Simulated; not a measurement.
# AlCu: vacancy-rich cells, part 4 of 4

The task, for AlCu: follow energy, volume and gap as vacancies are made.

DFT r2SCAN, scalar-relativistic, plane waves, PAW. The steps go on from the part before.

## 8. Single point of the final cell

The input, input.yaml:

```yaml
crystal:
  lattice:
    - [-2.027738, -5.862907, 0.034093]
    - [-2.044742, 2.011818, 5.52546]
    - [-4.20748, 3.884719, -5.617666]
  atoms:
    - { symbol: Al, position: [0.4959258246, 0.4966042217, 0.9982564428] }
    - { symbol: Al, position: [0.0042584704, 0.0014955578, 0.5036898679] }
    - { symbol: Al, position: [0.2025637535, 0.497398457, 0.6546567883] }
    - { symbol: Al, position: [0.6850469567, 0.0034367027, 0.1510618623] }
    - { symbol: Al, position: [0.8153270233, 0.4980986259, 0.3497363499] }
    - { symbol: Al, position: [0.3184423209, 0.007571854, 0.8361439847] }
    - { symbol: Al, position: [0.7974584309, 0.5608309808, 0.8086081644] }
    - { symbol: Al, position: [0.3125761048, 0.0719105947, 0.3204979315] }
    - { symbol: Al, position: [0.1897352845, 0.4283145463, 0.192386143] }
    - { symbol: Al, position: [0.6786768108, 0.9357801074, 0.6915790489] }
    - { symbol: Cu, position: [0.5026847426, 0.4983467665, 0.5005199058] }
    - { symbol: Cu, position: [0.0015324297, 0.9985576986, 0.9977602852] }
    - { symbol: Cu, position: [0.7545261894, 0.2674155355, 0.9905738956] }
    - { symbol: Cu, position: [0.2509403954, 0.762239003, 0.4888035003] }
    - { symbol: Cu, position: [0.2481064333, 0.740324253, 0.006637435] }
    - { symbol: Cu, position: [0.7487427986, 0.2342741743, 0.5119135494] }
    - { symbol: Cu, position: [0.055810026, 0.2773024128, 0.8290415571] }
    - { symbol: Cu, position: [0.5611438274, 0.7779595128, 0.3308622669] }
    - { symbol: Cu, position: [0.9408908628, 0.7251881301, 0.1698016546] }
basis:
  ecutwfc: 500
kpoints:
  mp_grid: { grid: [6, 6, 5] }
hamiltonian:
  xc: r2scan
scf:
  occupations: { method: gaussian, width: 0.1 }
  n_extra_bands: 9
output:
  forces: true
  stress: true
  eigenvalues: true
  populations: true
  dos:
    method: { smearing: { sigma: 0.1, scheme: gaussian } }
    projected: true
    de: 0.02
  write_density: true
  write_potential: true
  elf: true
  volumetric_format: npy
```

Started as:

```sh
$ dft run input.yaml --threads 4 --pin off --max-ram 9216MiB --backend cpu --events-out ev --progress --plain --runs-dir out
```

The program printed, cut to the lines that bear on the results:

```text
Warning: RAYON_NUM_THREADS=4 ignored (pool sized by the plan → 4); use --threads N
scf.n_extra_bands = 9 over 101 filled bands (N_el = 201.0): the run solves 110 bands
[...]
Pseudopotentials: kind: paw
Pseudopotential: Al, paw, valence charge 3, recommended cutoff 500 eV (meta_gga), Al.paw
Pseudopotential: Cu, paw, valence charge 19, recommended cutoff 500 eV (meta_gga), Cu.paw
Functional definition: r2SCAN
[...]
Crystal: 19 atoms, lattice volume = 270.108 Å³
[...]
  site symbol       q [e]
     0     Al      3.4200
     1     Al      3.3982
     2     Al      3.2896
     3     Al      3.3704
     4     Al      3.4081
     5     Al      3.3240
     6     Al      3.5244
     7     Al      3.5160
     8     Al      3.5660
     9     Al      3.4896
    10     Cu     18.3756
    11     Cu     18.3947
    12     Cu     18.3514
    13     Cu     18.3461
    14     Cu     18.3724
    15     Cu     18.3575
    16     Cu     18.3470
    17     Cu     18.3426
    18     Cu     18.3456
  spilling = 0.007268 (of n_electrons = 201.000000)
```

Run time: 3.3 min. Hardware: 4 threads of Intel Xeon Platinum 8375C at 2.90GHz (Ice Lake), shared host; peak memory 3.1 GiB.

By site:

```tsv
atom	Löwdin electrons
Al1	3.42
Al2	3.40
Al3	3.29
Al4	3.37
Al5	3.41
Al6	3.32
Al7	3.52
Al8	3.52
Al9	3.57
Al10	3.49
Cu11	18.38
Cu12	18.39
Cu13	18.35
Cu14	18.35
Cu15	18.37
Cu16	18.36
Cu17	18.35
Cu18	18.34
Cu19	18.35
```

The Löwdin counts miss 1.46 of the 201 electrons, which the atomic orbitals do not span, so they are no charges.

From dos.tsv and pdos.tsv, broadened by 0.1 eV: states an atom by window (eV from the Fermi level), up to where the solved bands end:

```tsv
from	to	total	Cu 3d	Al 3p	Al 3s	Cu 4s	Cu 3p
-8	-7	0.215	0.022	0.086	0.069	0.036	0.001
-7	-6	0.322	0.094	0.100	0.096	0.029	0.001
-6	-5	0.706	0.459	0.137	0.070	0.034	0.001
-5	-4	2.035	1.809	0.161	0.026	0.030	0.001
-4	-3	1.983	1.813	0.112	0.028	0.020	0.001
-3	-2	0.497	0.255	0.163	0.046	0.021	0.001
-2	-1	0.377	0.094	0.214	0.037	0.015	0.001
-1	0	0.266	0.046	0.158	0.031	0.012	0.000
0	1	0.218	0.026	0.127	0.030	0.012	0.000
```

The projections are the largest ones alone and need not add up to the total; deeper states lie under the table's range.

Density in a lattice plane of the grid's cell (edges 6.20 and 8.02 Å, at 0.001 of the third edge), which holds Al and Cu.

Ten even steps from '0' (0.06 e/Å³) to '9' (68.90 e/Å³):
```
200000000000000001
000000000000000000
000000000000000000
000000000000000000
000000000000000000
000000000000000000
000000000000000000
000000000000000000
000000000000000000
000000000000000000
000000000000000000
000000000000000000
000000000000000000
000000000000000000
000000000000000000
000000000000000000
000000000000000000
000000000000000000
210000000000000000
930000000000000003
```
Columns run along the first of these edges and rows up along the second, over one cell in 18 and 20 even steps from the bottom left corner. Atoms in the plane (fractional): Al at (0.00, 0.50), Al at (0.69, 0.15), Al at (0.32, 0.84), Cu at (0.00, 1.00).

ELF in the same plane.

Ten even steps from ' ' (0.01) to '@' (0.92):
```
++::..--++**++++****++++====--..::==
....--++++..  ..==**++========::..::
::--++++..  ..  --****++++****++--::
--==++==      ..**####**++==++**++==
====****--::--++######==..  ..++++==
==++**####**********++..    ..++++==
++**######**++==++++==..  ::++**++++
----++##**==------======++********++
    ::****==--::----==++++++++**++..
..  --##**====------========++**--  
  ..**####**++======--------++**--  
--**######**====++++------==++**++--
++****##==..  --**++==--====++**++++
==++**++..    --**++++++++****++++==
--==++==..  ::++**++++++==--==++++==
--==++**++++++++++++++::      ==++==
::::--++**++++====++--  ..  ..++++--
......::====--==++**--      ==**--..
++==::..----====++****====++**==::::
@@**::..--++++**********++++==::::**
```
Columns run along the first of these edges and rows up along the second, over one cell in 18 and 20 even steps from the bottom left corner. Atoms in the plane (fractional): Al at (0.00, 0.50), Al at (0.69, 0.15), Al at (0.32, 0.84), Cu at (0.00, 1.00).

Both are smooth fields of the valence electrons: close to the nuclei they are not physical.

Maxima of ELF outside the ion cores: 0.76 on the Al–Al line, 1.2 Å from Al; 0.71 beside Al, off the lines to its neighbours, 1.2 Å from Al; 0.71 on the Al–Cu line, 1.0 Å from Al.

In this step's main run the largest force is 0.11 eV/Å and the pressure -0.2 GPa.

Neighbours within 1.3 times the sum of the covalent radii:

```tsv
atom → neighbour	mean count	mean length (Å)	spread (Å)
Al → Al	4.40	2.88	0.09
Al → Cu	6.10	2.55	0.09
Cu → Al	6.78	2.55	0.09
Cu → Cu	3.78	2.59	0.13
```

Coordination numbers: Al 10-fold × 5, 11-fold × 5; Cu 9-fold × 1, 10-fold × 4, 11-fold × 2, 12-fold × 2.

- energy a vacancy, Cu to its standard state (eV): 1.05
- cell volume over the perfect cell's (ratio): 0.987
- gap on the mesh (eV): 0.00
- mean shift from the ideal sites (Å): 0.06

## 9. Summary of results

What follows sums up all 4 parts.

| quantity | value |
| --- | --- |
| relaxed cell | a = 4.065 Å, b = 6.319 Å, c = 6.331 Å, α = 65.52°, β = 71.36°, γ = 71.26° |
| space group (0.01 Å) | P-1 (No. 2) |
| volume | 13.68 Å³/atom |
| formation energy (elements from runs with the same settings, not shown) | -0.24 eV/atom |
| 1 of 10 Cu atoms taken out at random | energy a vacancy, Cu to its standard state 1.05 eV; cell volume over the perfect cell's 0.987; gap on the mesh 0.00 eV; mean shift from the ideal sites 0.06 Å |
| step 4, run with symmetry.detect false (against step 3) | 0.0 meV/atom |

Relaxation left the volume within 0.5 % of the start. A vacancy costs 1.05 eV; the figure has no correction for the functional's error on the elemental reference. Each cell is a single random draw in a small box, so another draw would give other numbers. The crystal stands on its own mesh, so a few meV/atom of the differences may come from the meshes.
